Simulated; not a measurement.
# Cis-Co(NH3)2(tfac)2 (C10H14CoF6N2O4): structure and electronic state

What does cis-Co(NH3)2(tfac)2 (C10H14CoF6N2O4) look like as a quartet, and where do its frontier electrons sit?

Method: UKS PBE0-D4/def2-TZVP; program: unnamed code, Gaussian basis.

Plan: a search for the lowest solution at PBE-D4/def2-SVP; a single point at PBE0-D4/def2-TZVP.

2 further runs of the same task are left out: 2 set aside as unsound or not needed.

### Step 1. The geometry

The quartet was relaxed beforehand with r2SCAN-D4/def2-SVP.

37 atoms, charge 0, spin multiplicity 4.

Atoms are counted from 1 here; the program's logs count them from 0.

Bond lengths: C1–C2 1.507 Å, C1–C3 1.422 Å, C1–O20 1.264 Å, C2–H30 1.099 Å, C2–H31 1.104 Å, C2–H32 1.099 Å, C3–C4 1.395 Å, C3–H33 1.090 Å, C4–C5 1.532 Å, C4–O21 1.267 Å, C5–F12 1.345 Å, C5–F13 1.342 Å, C5–F14 1.342 Å, C6–C7 1.509 Å, C6–C8 1.420 Å, C6–O22 1.265 Å, C7–H34 1.104 Å, C7–H35 1.101 Å and more. Angles: C2–C1–C3 118.4°, C2–C1–O20 116.9°, C3–C1–O20 124.7°, C1–C2–H30 109.9°, C1–C2–H31 107.6°, C1–C2–H32 112.9°, H30–C2–H31 107.7°, H30–C2–H32 110.6°, H31–C2–H32 107.8°, C1–C3–C4 123.6°, C1–C3–H33 118.3°, C4–C3–H33 118.1°, C3–C4–C5 118.7°, C3–C4–O21 128.8°, C5–C4–O21 112.5°, C4–C5–F12 110.1°, C4–C5–F13 113.7°, C4–C5–F14 110.4° and more.

Coordinates:

```csv
atom,x (Å),y (Å),z (Å)
C1,-1.8901,0.6955,0.2876
C2,-3.2275,0.2100,-0.2096
C3,-1.5476,2.0610,0.0841
C4,-0.3306,2.6185,0.4761
C5,-0.1187,4.1248,0.2935
C6,0.5879,-2.6882,-0.1580
C7,0.3737,-4.1579,0.1092
C8,0.2496,-2.1725,-1.4370
C9,0.4253,-0.8346,-1.8051
C10,-0.0403,-0.3975,-3.1990
Co11,0.8975,0.0324,0.9145
F12,0.0147,4.7210,1.4923
F13,-1.1245,4.7373,-0.3503
F14,1.0080,4.3588,-0.3969
F15,-1.1362,0.3799,-3.0791
F16,-0.3660,-1.4227,-4.0053
F17,0.9005,0.3235,-3.8186
N18,0.8129,-0.3262,3.0278
N19,2.9899,0.5303,0.8460
O20,-1.1386,-0.1603,0.8357
O21,0.6677,2.0487,1.0090
O22,1.0487,-2.0027,0.8000
O23,0.8954,0.1185,-1.1232
H24,0.9290,-1.3382,3.1151
H25,-0.1462,-0.1150,3.3098
H26,1.4315,0.1267,3.7011
H27,3.6942,0.2116,1.5121
H28,2.9684,1.5530,0.8724
H29,3.3179,0.2732,-0.0871
H30,-3.5744,-0.6297,0.4085
H31,-3.0856,-0.1654,-1.2381
H32,-3.9851,1.0054,-0.2432
H33,-2.2843,2.7146,-0.3831
H34,-0.4993,-4.2691,0.7761
H35,1.2431,-4.5646,0.6484
H36,0.1919,-4.7403,-0.8045
H37,-0.1527,-2.8599,-2.1813
```

No spin-orbit coupling is included.

Bonds by kind at the end (by distance):

```
bond  count  shortest (Å)  longest (Å)
 C–C      8         1.395        1.533
 C–F      6         1.338        1.349
Co–O      4         2.032        2.047
 C–O      4         1.263        1.267
Co–N      2         2.145        2.152
 C–H      8         1.090        1.104
```

### Step 2. Searching for the lowest solution, PBE-D4/def2-SVP

start.molden holds the orbitals of an earlier run on this state, given as this run's starting guess.

Input file in.yaml:

```yaml
crystal:
  periodic: [false, false, false]
  atoms:
    - {symbol: C, position_ang: [-1.890141, 0.695549, 0.287633]}
    - {symbol: C, position_ang: [-3.227455, 0.210011, -0.209629]}
    - {symbol: C, position_ang: [-1.547596, 2.061003, 0.084054]}
    - {symbol: C, position_ang: [-0.330611, 2.618511, 0.476130]}
    - {symbol: C, position_ang: [-0.118734, 4.124831, 0.293526]}
    - {symbol: C, position_ang: [0.587938, -2.688231, -0.157973]}
    - {symbol: C, position_ang: [0.373719, -4.157920, 0.109216]}
    - {symbol: C, position_ang: [0.249577, -2.172529, -1.437006]}
    - {symbol: C, position_ang: [0.425299, -0.834623, -1.805090]}
    - {symbol: C, position_ang: [-0.040298, -0.397479, -3.199008]}
    - {symbol: Co, position_ang: [0.897541, 0.032361, 0.914467]}
    - {symbol: F, position_ang: [0.014680, 4.721002, 1.492280]}
    - {symbol: F, position_ang: [-1.124485, 4.737297, -0.350291]}
    - {symbol: F, position_ang: [1.007960, 4.358779, -0.396866]}
    - {symbol: F, position_ang: [-1.136172, 0.379948, -3.079065]}
    - {symbol: F, position_ang: [-0.365977, -1.422688, -4.005273]}
    - {symbol: F, position_ang: [0.900530, 0.323547, -3.818642]}
    - {symbol: N, position_ang: [0.812895, -0.326227, 3.027819]}
    - {symbol: N, position_ang: [2.989900, 0.530266, 0.845955]}
    - {symbol: O, position_ang: [-1.138601, -0.160280, 0.835660]}
    - {symbol: O, position_ang: [0.667693, 2.048695, 1.008994]}
    - {symbol: O, position_ang: [1.048653, -2.002676, 0.799974]}
    - {symbol: O, position_ang: [0.895416, 0.118533, -1.123153]}
    - {symbol: H, position_ang: [0.929016, -1.338188, 3.115137]}
    - {symbol: H, position_ang: [-0.146213, -0.114961, 3.309760]}
    - {symbol: H, position_ang: [1.431493, 0.126668, 3.701113]}
    - {symbol: H, position_ang: [3.694205, 0.211587, 1.512054]}
    - {symbol: H, position_ang: [2.968404, 1.553029, 0.872351]}
    - {symbol: H, position_ang: [3.317889, 0.273244, -0.087135]}
    - {symbol: H, position_ang: [-3.574447, -0.629718, 0.408547]}
    - {symbol: H, position_ang: [-3.085640, -0.165435, -1.238065]}
    - {symbol: H, position_ang: [-3.985136, 1.005395, -0.243174]}
    - {symbol: H, position_ang: [-2.284291, 2.714612, -0.383073]}
    - {symbol: H, position_ang: [-0.499318, -4.269150, 0.776112]}
    - {symbol: H, position_ang: [1.243146, -4.564617, 0.648446]}
    - {symbol: H, position_ang: [0.191930, -4.740282, -0.804474]}
    - {symbol: H, position_ang: [-0.152726, -2.859872, -2.181321]}
basis:
  gaussian: {orbitals: def2-SVP, fitting: {mean_field: def2-universal-jkfit}, initial_orbitals: start.molden}
magnetization: {spin_polarized: true, initial_magnetization: 3}
hamiltonian: {xc: pbe, dispersion: d4}
output: {orbitals: {seedname: orbitals}}
```

Started as:

```console
> dft run in.yaml --threads 2 --pin off --events-out ev --progress --plain --max-ram 22528MiB --backend cuda --devices 0, --max-vram 18GiB
```

What it wrote:

```text
Functional definition: PBE
  name "PBE"
  cite "Perdew, Burke & Ernzerhof, Phys. Rev. Lett. 77, 3865 (1996) doi:10.1103/PhysRevLett.77.3865"
  parent pbe
  parameter kappa = 0.804
  parameter beta = 0.06672455060314922
  exchange = pbe_x(kappa = kappa, mu = beta*pi^2/3)
  correlation = pbe_c(beta = beta)
2190 factors; integrals over basis functions are off by at most 2.4e-1 eV
mean field evaluation 1: about -75618.8374 eV, gradient 8.3e0 eV
mean field evaluation 2: about -75619.1690 eV, gradient 4.2e-1 eV
mean field evaluation 4: about -75619.1719 eV, gradient 3.0e-2 eV
mean field evaluation 8: about -75619.1719 eV, gradient 2.6e-5 eV
mean field evaluation 16: about -75507.9895 eV, gradient 1.6e2 eV
mean field evaluation 32: about -75619.1719 eV, gradient 3.5e-3 eV
mean field evaluation 64: about -75618.8255 eV, gradient 4.5e0 eV
mean field evaluation 96: about -75618.9103 eV, gradient 3.0e0 eV
mean field -75619.17190987 eV, -2778.9533111720 hartree, gradient 1.2e-5 eV, S^2 3.771470; 9 other end points of the search recorded, 0 dependent functions left out
reference -75619.17197773 eV, -2778.9533136660 hartree; 102, 99 occupied and 307, 310 virtual orbitals, 2190 factors
Total energy: -75620.45473385 eV, -2779.0004540837 hartree
```

Wall time 21 s (1 × H100 (card shared with other runs) with 2 threads of AMD EPYC 7R13, shared host); peak host memory 1.1 GiB.

HOMO -3.62 eV, LUMO -2.91 eV (over both spins); ⟨S²⟩ 3.771 (pure: 3.75).

### Step 3. Single point, PBE0-D4/def2-TZVP

Edit in.yaml of step 2 so:

```diff
@@ -41,5 +41,6 @@
 basis:
-  gaussian: {orbitals: def2-SVP, fitting: {mean_field: def2-universal-jkfit}, initial_orbitals: start.molden}
+  gaussian: {orbitals: def2-TZVP, fitting: {mean_field: def2-universal-jkfit}, initial_orbitals: start.molden}
 magnetization: {spin_polarized: true, initial_magnetization: 3}
-hamiltonian: {xc: pbe, dispersion: d4}
+hamiltonian: {xc: pbe0, dispersion: d4}
+scf: {omitted_lower_state_checks: [starts]}
 output: {orbitals: {seedname: orbitals}}
```

Same command.

What it wrote, shortened:

```text
Functional definition: PBE0
  name "PBE0"
  cite "Adamo & Barone, J. Chem. Phys. 110, 6158 (1999) doi:10.1063/1.478522"
  cite "Perdew, Burke & Ernzerhof, Phys. Rev. Lett. 77, 3865 (1996) doi:10.1103/PhysRevLett.77.3865"
  parent pbe
[...]
2190 factors; integrals over basis functions are off by at most 1.6e0 eV
[...]
mean field -75669.19359008 eV, -2780.7915740139 hartree, gradient 1.1e-5 eV, S^2 3.759638; 0 other end points of the search recorded, 0 dependent functions left out
reference -75669.19364074 eV, -2780.7915758758 hartree; 102, 99 occupied and 709, 712 virtual orbitals, 2190 factors
Total energy: -75670.31571053 eV, -2780.8328111799 hartree
Checks for a lower state left out: starts
```

It took 14 s on 1 × H100 (card shared with other runs) with 2 threads of AMD EPYC 7R13, shared host; peak host memory 1.4 GiB.

From the report: HOMO -6.39 eV, LUMO -1.46 eV (over both spins); ⟨S²⟩ 3.760 (pure: 3.75).

Mulliken charges, from this run's orbitals:

C1 0.38; C2 -0.40; C3 -0.40; C4 0.29; C5 0.43; C6 0.41; C7 -0.41; C8 -0.41; C9 0.26; C10 0.45; Co11 0.65; F12 -0.16; F13 -0.16; F14 -0.16; F15 -0.16; F16 -0.17; F17 -0.15; N18 -0.62; N19 -0.63; O20 -0.44; O21 -0.46; O22 -0.45; O23 -0.43; H24 0.28; H25 0.28; H26 0.26; H27 0.25; H28 0.29; H29 0.28; H30 0.13; H31 0.15; H32 0.13; H33 0.14; H34 0.14; H35 0.14; H36 0.13; H37 0.14

Mulliken spin populations:

C1 0.00; C2 0.00; C3 0.01; C4 0.00; C5 0.01; C6 0.00; C7 0.00; C8 0.01; C9 0.00; C10 0.00; Co11 2.75; F12 0.00; F13 0.00; F14 0.00; F15 0.00; F16 0.00; F17 0.00; N18 0.04; N19 0.04; O20 0.04; O21 0.04; O22 0.04; O23 0.03; H24 0.00; H25 0.00; H26 0.00; H27 0.00; H28 0.00; H29 0.00; H30 0.00; H31 0.00; H32 0.00; H33 0.00; H34 0.00; H35 0.00; H36 0.00; H37 0.00

Largest Mayer bond orders: C1–O20 1.54; C6–O22 1.52; C9–O23 1.50; C4–O21 1.46; C3–C4 1.42; C8–C9 1.40; C6–C8 1.26; C1–C3 1.24; C10–F17 1.17; C5–F14 1.16.

### Step 4. Results

| quantity | value |
| --- | --- |
| point group | C1 |
| near neighbours of the metal | N 2.15, N 2.15, O 2.05, O 2.03, O 2.04, O 2.04 Å |
| HOMO, LUMO at PBE0-D4/def2-TZVP (over both spins) | -6.39, -1.46 eV |
| ⟨S²⟩ | 3.760 |
| charge on the metal (Mulliken, PBE0-D4/def2-TZVP) | +0.65 e |
| spin on the metal (Mulliken) | 2.75 |

**Reading.** The metal has 6 near neighbours by the distance rule, from 2.03 to 2.15 Å. Of 3 unpaired electrons, 2.75 sit on the metal by Mulliken's count: the rest is spread on the ligands. No usable vibrations, so a minimum isn't proven. Whether this spin is the lowest isn't tested here. The point group is read from a loosely relaxed geometry; soft torsions can leave it below the true symmetry.
